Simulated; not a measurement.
# CH₇N₂Sc: one molecule under many settings

Aim: run CH₇N₂Sc under a spread of inputs, and see what each costs and gives.

Computed with an electronic-structure code, Gaussian basis. Level: the settings change from run to run.

## Step 1: The molecule

An earlier PBE0-D4 in a triple-zeta def2 set relaxation fixed the geometry.

11 atoms, charge 0, spin multiplicity 1.

Atoms are counted from 1 here; the program's logs count them from 0.

Bond lengths: C1–Sc2 2.207 Å, C1–H5 1.098 Å, C1–H6 1.098 Å, C1–H7 1.099 Å, Sc2–N3 1.986 Å, Sc2–N4 1.986 Å, N3–H8 1.013 Å, N3–H9 1.013 Å, N4–H10 1.013 Å, N4–H11 1.013 Å. Angles: Sc2–C1–H5 112.8°, Sc2–C1–H6 112.6°, Sc2–C1–H7 111.6°, H5–C1–H6 106.9°, H5–C1–H7 106.3°, H6–C1–H7 106.2°, C1–Sc2–N3 119.6°, C1–Sc2–N4 119.7°, N3–Sc2–N4 120.7°, Sc2–N3–H8 127.3°, Sc2–N3–H9 125.7°, H8–N3–H9 107.0°, Sc2–N4–H10 125.7°, Sc2–N4–H11 127.3°, H10–N4–H11 107.0°.

## Step 2: revPBE0/x2c-TZVPPall

Contents of in.yaml:

```yaml
crystal:
  periodic: [false, false, false]
  atoms:
    - {symbol: C, position_ang: [-1.285975, 1.441301, -0.027285]}
    - {symbol: Sc, position_ang: [0.183581, -0.204343, 0.003022]}
    - {symbol: N, position_ang: [0.666229, -1.057315, 1.729846]}
    - {symbol: N, position_ang: [1.010799, -0.815713, -1.695425]}
    - {symbol: H, position_ang: [-1.148288, 2.118952, -0.880149]}
    - {symbol: H, position_ang: [-1.246474, 2.058731, 0.880033]}
    - {symbol: H, position_ang: [-2.315766, 1.062824, -0.096687]}
    - {symbol: H, position_ang: [1.319594, -1.816707, 1.877458]}
    - {symbol: H, position_ang: [0.298457, -0.801354, 2.638805]}
    - {symbol: H, position_ang: [0.826793, -0.430212, -2.614388]}
    - {symbol: H, position_ang: [1.691040, -1.556154, -1.815229]}
basis:
  gaussian: {orbitals: x2c-TZVPPall}
hamiltonian: {xc: {name: revPBE0}}
output: {forces: true}
```

Started as:

```sh
dft run in.yaml --threads 4 --pin off --events-out ev --progress --plain --max-ram 10444MiB
```

Log (excerpt; [...] marks lines left out):

```text
Functional definition: revPBE0
  name "revPBE0"
  cite "Zhang & Yang, Phys. Rev. Lett. 80, 890 (1998) doi:10.1103/PhysRevLett.80.890"
  cite "Adamo & Barone, J. Chem. Phys. 110, 6158 (1999) doi:10.1063/1.478522"
  cite "Perdew, Burke & Ernzerhof, Phys. Rev. Lett. 77, 3865 (1996) doi:10.1103/PhysRevLett.77.3865"
[...]
1447 factors; their error is unknown
[...]
mean field -24929.44596989 eV, -916.1402416079 hartree, gradient 5.9e-5 eV, S^2 0.000000; 0 other end points of the search recorded, 0 dependent functions left out
[...]
reference -24929.44602433 eV, -916.1402436086 hartree; 24, 24 occupied and 231, 231 virtual orbitals, 1447 factors
Total energy: -24929.44602433 eV, -916.1402436086 hartree
Relativity: scalar
Atom 0 at    -1.285975     1.441301    -0.027285 Å, force    -0.040565     0.054361    -0.000602 eV/Å
Atom 1 at     0.183581    -0.204343     0.003022 Å, force    -0.023391     0.030954    -0.001769 eV/Å
Atom 2 at     0.666229    -1.057315     1.729846 Å, force     0.031321    -0.056922     0.117672 eV/Å
Atom 3 at     1.010799    -0.815713    -1.695425 Å, force     0.054394    -0.039734    -0.114696 eV/Å
Atom 4 at    -1.148288     2.118952    -0.880149 Å, force    -0.011897     0.010292    -0.000036 eV/Å
Atom 5 at    -1.246474     2.058731     0.880033 Å, force    -0.012081     0.010476    -0.000565 eV/Å
Atom 6 at    -2.315766     1.062824    -0.096687 Å, force    -0.012023     0.009705    -0.000282 eV/Å
Atom 7 at     1.319594    -1.816707     1.877458 Å, force    -0.017406     0.013634     0.026374 eV/Å
Atom 8 at     0.298457    -0.801354     2.638805 Å, force     0.022814    -0.024412    -0.008250 eV/Å
Atom 9 at     0.826793    -0.430212    -2.614388 Å, force     0.020931    -0.025702     0.008927 eV/Å
Atom 10 at     1.691040    -1.556154    -1.815229 Å, force    -0.012098     0.017347    -0.026772 eV/Å
Dipole moment:     0.189291    -0.212342     0.004448 e Å
```

Wall time 4 s (4 threads of Arm Neoverse V2, shared host); peak memory 0.73 GiB.

Largest force 0.134 eV/Å, dipole 1.37 D.

## Step 3: B2PLYP/STO-3G

Set apart from the defaults: charge -1, multiplicity 2, coordinates scaled by 1.12, a point charge of 1.00 e beside it.

Contents of in.yaml:

```yaml
crystal:
  periodic: [false, false, false]
  atoms:
    - {symbol: C, position_ang: [-1.440292, 1.614257, -0.030560]}
    - {symbol: Sc, position_ang: [0.205611, -0.228864, 0.003385]}
    - {symbol: N, position_ang: [0.746176, -1.184193, 1.937427]}
    - {symbol: N, position_ang: [1.132095, -0.913598, -1.898876]}
    - {symbol: H, position_ang: [-1.286083, 2.373227, -0.985767]}
    - {symbol: H, position_ang: [-1.396051, 2.305779, 0.985637]}
    - {symbol: H, position_ang: [-2.593658, 1.190363, -0.108289]}
    - {symbol: H, position_ang: [1.477945, -2.034712, 2.102753]}
    - {symbol: H, position_ang: [0.334272, -0.897517, 2.955462]}
    - {symbol: H, position_ang: [0.926008, -0.481837, -2.928115]}
    - {symbol: H, position_ang: [1.893965, -1.742893, -2.033057]}
basis:
  gaussian: {orbitals: STO-3G, point_charges: [{charge: 1.00, position_ang: [4.500, 0.193, 0.263]}]}
total_charge: -1
magnetization: {spin_polarized: true, initial_magnetization: 1}
hamiltonian: {xc: {name: B2PLYP}}
```

Launched as before.

Log (excerpt; [...] marks lines left out):

```text
Functional definition: B2PLYP
  name "B2PLYP"
  cite "Grimme, J. Chem. Phys. 124, 034108 (2006) doi:10.1063/1.2148954"
  cite "Becke, Phys. Rev. A 38, 3098 (1988) doi:10.1103/PhysRevA.38.3098"
  cite "Lee, Yang & Parr, Phys. Rev. B 37, 785 (1988) doi:10.1103/PhysRevB.37.785"
[...]
526 factors; integrals over basis functions are off by at most 1.0e-4 eV
[...]
mean field -24553.23421744 eV, -902.3147147110 hartree, gradient 4.7e-6 eV, S^2 0.757409; 0 other end points of the search recorded, 0 dependent functions left out
8 core orbitals not correlated: weight in the atoms' cores, before any rotation towards them, 1.000 or more for the frozen orbitals, at most 0.000 for the correlated occupied ones
reference -24553.23437662 eV, -902.3147205606 hartree; 17, 16 occupied and 15, 16 virtual orbitals, 526 factors
second order -8.50325038 eV of doubles, -0.00000000 eV of singles
Total energy: -24555.53025422 eV, -902.3990925064 hartree
```

Run time: 0.9 s. Hardware: 4 threads of Arm Neoverse V2, shared host.

⟨S²⟩ 0.757.

## Step 4: PBEsol/6-31G*

Options: atoms shaken by 0.08 Å, a point charge of 0.50 e beside it, D3(BJ) dispersion, high accuracy.

Contents of in.yaml:

```yaml
crystal:
  periodic: [false, false, false]
  atoms:
    - {symbol: C, position_ang: [-1.339177, 1.555975, -0.045090]}
    - {symbol: Sc, position_ang: [0.240179, -0.155676, 0.003308]}
    - {symbol: N, position_ang: [0.694801, -1.184682, 1.792633]}
    - {symbol: N, position_ang: [0.904366, -0.738391, -1.808381]}
    - {symbol: H, position_ang: [-1.135111, 2.169346, -0.993889]}
    - {symbol: H, position_ang: [-1.213345, 1.883281, 0.916157]}
    - {symbol: H, position_ang: [-2.265763, 1.057093, -0.139422]}
    - {symbol: H, position_ang: [1.424679, -1.865162, 1.908294]}
    - {symbol: H, position_ang: [0.259991, -0.757396, 2.706167]}
    - {symbol: H, position_ang: [0.957203, -0.453654, -2.561753]}
    - {symbol: H, position_ang: [1.843997, -1.497914, -1.794088]}
basis:
  gaussian: {orbitals: "6-31G*", point_charges: [{charge: 0.50, position_ang: [4.968, 0.055, -0.057]}]}
hamiltonian: {xc: {name: PBEsol}, dispersion: d3bj}
accuracy: high
output: {forces: true}
```

Same command.

Log (excerpt; [...] marks lines left out):

```text
Functional definition: PBEsol
  name "PBEsol"
  cite "Perdew et al., Phys. Rev. Lett. 100, 136406 (2008) doi:10.1103/PhysRevLett.100.136406"
  cite "Perdew, Burke & Ernzerhof, Phys. Rev. Lett. 77, 3865 (1996) doi:10.1103/PhysRevLett.77.3865"
  parent pbesol
[...]
2234 factors; integrals over basis functions are off by at most 4.3e-9 eV
[...]
mean field -24775.54309209 eV, -910.4844151680 hartree, gradient 3.8e-8 eV, S^2 0.000000; 0 other end points of the search recorded, 0 dependent functions left out
[...]
reference -24775.54309976 eV, -910.4844154500 hartree; 24, 24 occupied and 71, 71 virtual orbitals, 2234 factors
Total energy: -24775.62097836 eV, -910.4872774356 hartree
Atom 0 at    -1.339177     1.555975    -0.045090 Å, force     2.426008    -1.934819    -3.802664 eV/Å
Atom 1 at     0.240179    -0.155676     0.003308 Å, force    -0.555007    -0.612680     0.343611 eV/Å
Atom 2 at     0.694801    -1.184682     1.792633 Å, force    -1.959689     3.084826    -0.625229 eV/Å
Atom 3 at     0.904366    -0.738391    -1.808381 Å, force     2.581194    -9.212047    19.268368 eV/Å
Atom 4 at    -1.135111     2.169346    -0.993889 Å, force    -0.214416    -0.137968     1.553451 eV/Å
Atom 5 at    -1.213345     1.883281     0.916157 Å, force     0.268899     2.098263     2.764241 eV/Å
Atom 6 at    -2.265763     1.057093    -0.139422 Å, force    -1.711197    -0.725924    -0.210676 eV/Å
Atom 7 at     1.424679    -1.865162     1.908294 Å, force     0.402510    -0.648667     0.806524 eV/Å
Atom 8 at     0.259991    -0.757396     2.706167 Å, force     1.319285    -1.407913    -1.683283 eV/Å
Atom 9 at     0.957203    -0.453654    -2.561753 Å, force     0.732139     7.208186   -18.600915 eV/Å
Atom 10 at     1.843997    -1.497914    -1.794088 Å, force    -3.300537     2.279120     0.182475 eV/Å
Dipole moment:     0.262801    -0.117136     0.058045 e Å
```

It took 3.7 s on 4 threads of Arm Neoverse V2, shared host.

Largest force 21.513 eV/Å, dipole 1.41 D.

## Step 5: PBE0-DH/cc-pVTZ

Options: atoms shaken by 0.08 Å, finite nuclei.

Contents of in.yaml:

```yaml
crystal:
  periodic: [false, false, false]
  atoms:
    - {symbol: C, position_ang: [-1.271571, 1.542240, -0.073047]}
    - {symbol: Sc, position_ang: [0.234546, -0.179216, 0.007748]}
    - {symbol: N, position_ang: [0.704624, -1.173665, 1.678598]}
    - {symbol: N, position_ang: [0.865651, -0.910728, -1.630789]}
    - {symbol: H, position_ang: [-1.134015, 2.218705, -0.962319]}
    - {symbol: H, position_ang: [-1.334521, 2.035488, 0.892296]}
    - {symbol: H, position_ang: [-2.446337, 1.162705, 0.081026]}
    - {symbol: H, position_ang: [1.384163, -1.727194, 1.896165]}
    - {symbol: H, position_ang: [0.397272, -0.679452, 2.626760]}
    - {symbol: H, position_ang: [0.961503, -0.417418, -2.650239]}
    - {symbol: H, position_ang: [1.665295, -1.578903, -1.894563]}
basis:
  gaussian: {orbitals: cc-pVTZ, nuclear_model: gaussian}
hamiltonian: {xc: {name: PBE0-DH}}
output: {forces: true}
```

Launched as before.

Log (excerpt; [...] marks lines left out):

```text
Functional definition: PBE0-DH
  name "PBE0-DH"
  cite "Brémond & Adamo, J. Chem. Phys. 135, 024106 (2011) doi:10.1063/1.3604569"
  cite "Perdew, Burke & Ernzerhof, Phys. Rev. Lett. 77, 3865 (1996) doi:10.1103/PhysRevLett.77.3865"
[...]
1559 factors; integrals over basis functions are off by at most 9.1e-4 eV
[...]
mean field -24818.61851057 eV, -912.0674075996 hartree, gradient 4.5e-6 eV, S^2 0.000000; 0 other end points of the search recorded, 0 dependent functions left out
8 core orbitals not correlated: weight in the atoms' cores, before any rotation towards them, 1.000 or more for the frozen orbitals, at most 0.000 for the correlated occupied ones
reference -24818.61854842 eV, -912.0674089906 hartree; 16, 16 occupied and 232, 232 virtual orbitals, 1559 factors
second order -31.94328669 eV of doubles, -0.00000000 eV of singles
[...]
Atom 1 at     0.234546    -0.179216     0.007748 Å, force    -1.175589     0.542488     1.221243 eV/Å
Atom 2 at     0.704624    -1.173665     1.678598 Å, force    -5.832662     6.201647     1.035279 eV/Å
Atom 3 at     0.865651    -0.910728    -1.630789 Å, force     3.446080    -0.230105    -5.944773 eV/Å
Atom 4 at    -1.134015     2.218705    -0.962319 Å, force    -0.599118    -0.432835     1.148366 eV/Å
Atom 5 at    -1.334521     2.035488     0.892296 Å, force     0.851929     0.947731     0.051393 eV/Å
Atom 6 at    -2.446337     1.162705     0.081026 Å, force     2.798253     0.608733    -1.403353 eV/Å
Atom 7 at     1.384163    -1.727194     1.896165 Å, force     5.008910    -4.343580     1.628938 eV/Å
Atom 8 at     0.397272    -0.679452     2.626760 Å, force     0.814158    -1.557543    -2.777100 eV/Å
Atom 9 at     0.961503    -0.417418    -2.650239 Å, force    -1.116727    -0.984660     3.328210 eV/Å
Atom 10 at     1.665295    -1.578903    -1.894563 Å, force    -1.716298     0.787048     1.384308 eV/Å
Dipole moment:     0.505909    -0.057593    -0.032006 e Å
```

Wall time 15 s (4 threads of Arm Neoverse V2, shared host); peak memory 0.87 GiB.

Largest force 8.576 eV/Å, dipole 2.45 D.

## Step 6: B3LYP5/6-31G

This run has atoms shaken by 0.03 Å.

Contents of in.yaml:

```yaml
crystal:
  periodic: [false, false, false]
  atoms:
    - {symbol: C, position_ang: [-1.260350, 1.421526, -0.001657]}
    - {symbol: Sc, position_ang: [0.249996, -0.251704, 0.031534]}
    - {symbol: N, position_ang: [0.667130, -1.061329, 1.784865]}
    - {symbol: N, position_ang: [1.014960, -0.789644, -1.716232]}
    - {symbol: H, position_ang: [-1.194310, 2.124267, -0.893270]}
    - {symbol: H, position_ang: [-1.246929, 2.018289, 0.868095]}
    - {symbol: H, position_ang: [-2.338743, 1.062213, -0.103256]}
    - {symbol: H, position_ang: [1.303226, -1.820465, 1.912003]}
    - {symbol: H, position_ang: [0.315363, -0.777067, 2.640909]}
    - {symbol: H, position_ang: [0.826889, -0.438991, -2.556556]}
    - {symbol: H, position_ang: [1.673904, -1.567193, -1.824378]}
basis:
  gaussian: {orbitals: 6-31G}
hamiltonian: {xc: {name: B3LYP5}}
output: {forces: true}
```

Launched as before.

Log (excerpt; [...] marks lines left out):

```text
Functional definition: B3LYP5
  name "B3LYP5"
  cite "Stephens, Devlin, Chabalowski & Frisch, J. Phys. Chem. 98, 11623 (1994) doi:10.1021/j100096a001"
  cite "Becke, Phys. Rev. A 38, 3098 (1988) doi:10.1103/PhysRevA.38.3098"
  cite "Lee, Yang & Parr, Phys. Rev. B 37, 785 (1988) doi:10.1103/PhysRevB.37.785"
  cite "Vosko, Wilk & Nusair, Can. J. Phys. 58, 1200 (1980) doi:10.1139/p80-159"
[...]
1015 factors; integrals over basis functions are off by at most 2.2e-4 eV
[...]
mean field -24825.84381718 eV, -912.3329327202 hartree, gradient 2.3e-5 eV, S^2 0.000000; 0 other end points of the search recorded, 0 dependent functions left out
[...]
reference -24825.84415158 eV, -912.3329450092 hartree; 24, 24 occupied and 46, 46 virtual orbitals, 1015 factors
Total energy: -24825.84415158 eV, -912.3329450092 hartree
Atom 0 at    -1.260350     1.421526    -0.001657 Å, force    -1.090222    -0.746522    -2.355526 eV/Å
Atom 1 at     0.249996    -0.251704     0.031534 Å, force    -0.670423     0.766975    -0.250605 eV/Å
Atom 2 at     0.667130    -1.061329     1.784865 Å, force     0.563663    -0.224279    -2.375088 eV/Å
Atom 3 at     1.014960    -0.789644    -1.716232 Å, force     1.360276    -2.452590     4.647406 eV/Å
Atom 4 at    -1.194310     2.124267    -0.893270 Å, force     0.348397    -0.549132     0.724944 eV/Å
Atom 5 at    -1.246929     2.018289     0.868095 Å, force     0.130385     1.014888     1.465691 eV/Å
Atom 6 at    -2.338743     1.062213    -0.103256 Å, force     0.935363    -0.048209     0.256867 eV/Å
Atom 7 at     1.303226    -1.820465     1.912003 Å, force     0.618351    -0.773496     0.211352 eV/Å
Atom 8 at     0.315363    -0.777067     2.640909 Å, force    -0.989739     0.769600     2.319768 eV/Å
Atom 9 at     0.826889    -0.438991    -2.556556 Å, force    -1.135586     2.113175    -4.700440 eV/Å
Atom 10 at     1.673904    -1.567193    -1.824378 Å, force    -0.070466     0.129592     0.055632 eV/Å
Dipole moment:     0.282908    -0.316015     0.031756 e Å
```

It took 1.3 s on 4 threads of Arm Neoverse V2, shared host.

Largest force 5.428 eV/Å, dipole 2.04 D.

## Step 7: wB97X/6-31G

Options: atoms shaken by 0.15 Å.

Contents of in.yaml:

```yaml
crystal:
  periodic: [false, false, false]
  atoms:
    - {symbol: C, position_ang: [-1.483223, 1.321652, -0.121754]}
    - {symbol: Sc, position_ang: [0.067071, -0.108442, 0.052847]}
    - {symbol: N, position_ang: [0.616830, -1.243785, 1.627630]}
    - {symbol: N, position_ang: [0.893837, -0.904540, -1.419172]}
    - {symbol: H, position_ang: [-1.390344, 2.323360, -0.998867]}
    - {symbol: H, position_ang: [-1.420403, 2.282367, 0.917299]}
    - {symbol: H, position_ang: [-2.228793, 1.137904, -0.035444]}
    - {symbol: H, position_ang: [1.292721, -1.923770, 1.795271]}
    - {symbol: H, position_ang: [0.281521, -0.752847, 2.442700]}
    - {symbol: H, position_ang: [0.914580, -0.289375, -2.494433]}
    - {symbol: H, position_ang: [1.592195, -1.486506, -1.820967]}
basis:
  gaussian: {orbitals: 6-31G}
hamiltonian: {xc: {name: wB97X}}
output: {forces: true}
```

The command is unchanged.

Log (excerpt; [...] marks lines left out):

```text
Functional definition: wB97X
  name "wB97X"
  cite "Chai & Head-Gordon, J. Chem. Phys. 128, 084106 (2008) doi:10.1063/1.2834918"
  cite "Becke, J. Chem. Phys. 107, 8554 (1997) doi:10.1063/1.475007"
[...]
  # The coefficients of nought are those of the uniform gas.
[...]
      + exact_x_lr(omega)
[...]
      + integral(e_c_pw_opposite_spin*poly(b97_u_opposite, 1, cos1, cos2, cos3, cos4))
1015 factors; integrals over basis functions are off by at most 2.2e-4 eV
283 factors; integrals over basis functions are off by at most 2.2e-5 eV
[...]
mean field -24822.48695326 eV, -912.2095702462 hartree, gradient 7.9e-5 eV, S^2 0.000000; 0 other end points of the search recorded, 0 dependent functions left out
[...]
reference -24822.48688262 eV, -912.2095676502 hartree; 24, 24 occupied and 46, 46 virtual orbitals, 1015 factors
Total energy: -24822.48688262 eV, -912.2095676502 hartree
[...]
Atom 1 at     0.067071    -0.108442     0.052847 Å, force     0.604564    -1.149982     1.791874 eV/Å
Atom 2 at     0.616830    -1.243785     1.627630 Å, force    -1.671609     2.706031    -1.336506 eV/Å
Atom 3 at     0.893837    -0.904540    -1.419172 Å, force     1.127493     2.707197    -6.800270 eV/Å
Atom 4 at    -1.390344     2.323360    -0.998867 Å, force    -0.300354    -3.467716     2.159492 eV/Å
Atom 5 at    -1.420403     2.282367     0.917299 Å, force     0.247393    -3.014853    -2.509608 eV/Å
Atom 6 at    -2.228793     1.137904    -0.035444 Å, force   -30.246904    -7.492993     2.765028 eV/Å
Atom 7 at     1.292721    -1.923770     1.795271 Å, force     1.153746    -1.427651     0.541770 eV/Å
Atom 8 at     0.281521    -0.752847     2.442700 Å, force     0.047607    -0.428695     1.004167 eV/Å
Atom 9 at     0.914580    -0.289375    -2.494433 Å, force    -1.073248    -1.357981     3.929048 eV/Å
Atom 10 at     1.592195    -1.486506    -1.820967 Å, force     0.877958    -1.822711     0.823223 eV/Å
Dipole moment:     0.383791     0.115600    -0.077672 e Å
```

Wall time 3.1 s (4 threads of Arm Neoverse V2, shared host).

Largest force 32.829 eV/Å, dipole 1.96 D.

## Step 8: B2PLYP/cc-pVTZ-DK

Contents of in.yaml:

```yaml
crystal:
  periodic: [false, false, false]
  atoms:
    - {symbol: C, position_ang: [-1.285975, 1.441301, -0.027285]}
    - {symbol: Sc, position_ang: [0.183581, -0.204343, 0.003022]}
    - {symbol: N, position_ang: [0.666229, -1.057315, 1.729846]}
    - {symbol: N, position_ang: [1.010799, -0.815713, -1.695425]}
    - {symbol: H, position_ang: [-1.148288, 2.118952, -0.880149]}
    - {symbol: H, position_ang: [-1.246474, 2.058731, 0.880033]}
    - {symbol: H, position_ang: [-2.315766, 1.062824, -0.096687]}
    - {symbol: H, position_ang: [1.319594, -1.816707, 1.877458]}
    - {symbol: H, position_ang: [0.298457, -0.801354, 2.638805]}
    - {symbol: H, position_ang: [0.826793, -0.430212, -2.614388]}
    - {symbol: H, position_ang: [1.691040, -1.556154, -1.815229]}
basis:
  gaussian: {orbitals: cc-pVTZ-DK}
hamiltonian: {xc: {name: B2PLYP}}
output: {forces: true}
```

The command is unchanged.

Log (excerpt; [...] marks lines left out):

```text
Functional definition: B2PLYP
  name "B2PLYP"
  cite "Grimme, J. Chem. Phys. 124, 034108 (2006) doi:10.1063/1.2148954"
  cite "Becke, Phys. Rev. A 38, 3098 (1988) doi:10.1103/PhysRevA.38.3098"
  cite "Lee, Yang & Parr, Phys. Rev. B 37, 785 (1988) doi:10.1103/PhysRevB.37.785"
[...]
1546 factors; integrals over basis functions are off by at most 9.9e-4 eV
[...]
mean field -24917.82368627 eV, -915.7131305629 hartree, gradient 9.5e-6 eV, S^2 0.000000; 0 other end points of the search recorded, 0 dependent functions left out
8 core orbitals not correlated: weight in the atoms' cores, before any rotation towards them, 1.000 or more for the frozen orbitals, at most 0.000 for the correlated occupied ones
reference -24917.82389850 eV, -915.7131383623 hartree; 16, 16 occupied and 232, 232 virtual orbitals, 1546 factors
second order -31.19563264 eV of doubles, -0.00000000 eV of singles
[...]
Atom 1 at     0.183581    -0.204343     0.003022 Å, force    -0.020367     0.025527    -0.002252 eV/Å
Atom 2 at     0.666229    -1.057315     1.729846 Å, force     0.035237    -0.063885     0.128162 eV/Å
Atom 3 at     1.010799    -0.815713    -1.695425 Å, force     0.060695    -0.045554    -0.124904 eV/Å
Atom 4 at    -1.148288     2.118952    -0.880149 Å, force    -0.017265    -0.052450     0.075543 eV/Å
Atom 5 at    -1.246474     2.058731     0.880033 Å, force    -0.008484    -0.047284    -0.080413 eV/Å
Atom 6 at    -2.315766     1.062824    -0.096687 Å, force     0.084985     0.037937     0.006004 eV/Å
Atom 7 at     1.319594    -1.816707     1.877458 Å, force    -0.002609    -0.001841     0.026118 eV/Å
Atom 8 at     0.298457    -0.801354     2.638805 Å, force     0.011725    -0.014270     0.007087 eV/Å
Atom 9 at     0.826793    -0.430212    -2.614388 Å, force     0.012919    -0.013319    -0.006687 eV/Å
Atom 10 at     1.691040    -1.556154    -1.815229 Å, force     0.002603     0.001727    -0.025802 eV/Å
Dipole moment:     0.206491    -0.232236     0.004734 e Å
```

It took 17 s on 4 threads of Arm Neoverse V2, shared host; peak memory 0.88 GiB.

Largest force 0.236 eV/Å, dipole 1.49 D.

(Continued in part 2 of 2.)
